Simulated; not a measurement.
## TiNbB2 under changes of volume

One of the cells (11.070 Å³/atom); the others are scaled copies at fixed shape and fractional positions:

```
CELL_PARAMETERS angstrom
3.10046 0.00000 0.00000
0.00000 1.64839 4.33210
0.00000 -1.64839 4.33210
ATOMIC_POSITIONS crystal
Nb 0.50000 0.85360 0.85360
Ti 0.00000 0.14451 0.14451
B 0.00000 0.44347 0.44347
B 0.50000 0.55841 0.55841
```

The cell comes from a database or a generator and needn't be the stable form of this composition.

* Program: an electronic-structure code
* Functional: PBEsol
* Potentials or basis: built-in PAW
* Cutoff: 420 eV (not typed: the program's choice for these potentials)
* k mesh: 9 × 9 × 9
* Occupations: fermi-dirac, width 0.05 eV
* Spin: no spin polarisation

```tsv
volume (Å³/atom)	energy over the lowest point (meV/atom)	pressure (GPa)	largest force (eV/Å)
10.406	11.75	10.1	0.149
10.627	2.01	4.2	0.086
10.849	0.00	-1.1	0.080
11.070	?	?	?
11.292	16.28	-10.3	0.224
11.513	33.28	-14.2	0.288
11.734	55.43	-17.7	0.348
```

Q: What does the run at 11.070 Å³/atom give?

A: Energy over the lowest point 4.98 meV/atom; pressure -5.9 GPa; largest force 0.155 eV/Å.

Worked out: A Birch-Murnaghan fit of order 3 (a polynomial in V^(-2/3)) to the other rows has its minimum at 10.80 Å³/atom with B0 = V·E''(V) = 252 GPa and B' = 3.9 at fixed shape and positions, which overstates the stiffness. It gives 4.96 meV/atom at 11.070 Å³/atom, against the run's 4.98, and -dE/dV = -6.0 GPa, against -5.9.

Energies are extrapolated to zero smearing.

Caveats: the PAW data sets come from PBE, with cores solved anew for the run's functional, which leaves a small shift of forces and pressure.

Time and hardware: 6 timed runs behind this (PBEsol single point; inputs of 4 atoms) needed 5.5 to 8.3 s of wall time each (median 5.8 s), on one thread of Intel Xeon at 2.3 GHz. Launch command: `dft run input.yaml --threads 1 --pin off --max-ram 3584MiB --backend cpu --events-out ev --progress --plain --runs-dir out`. The hosts were shared with other jobs. The program was a development build.
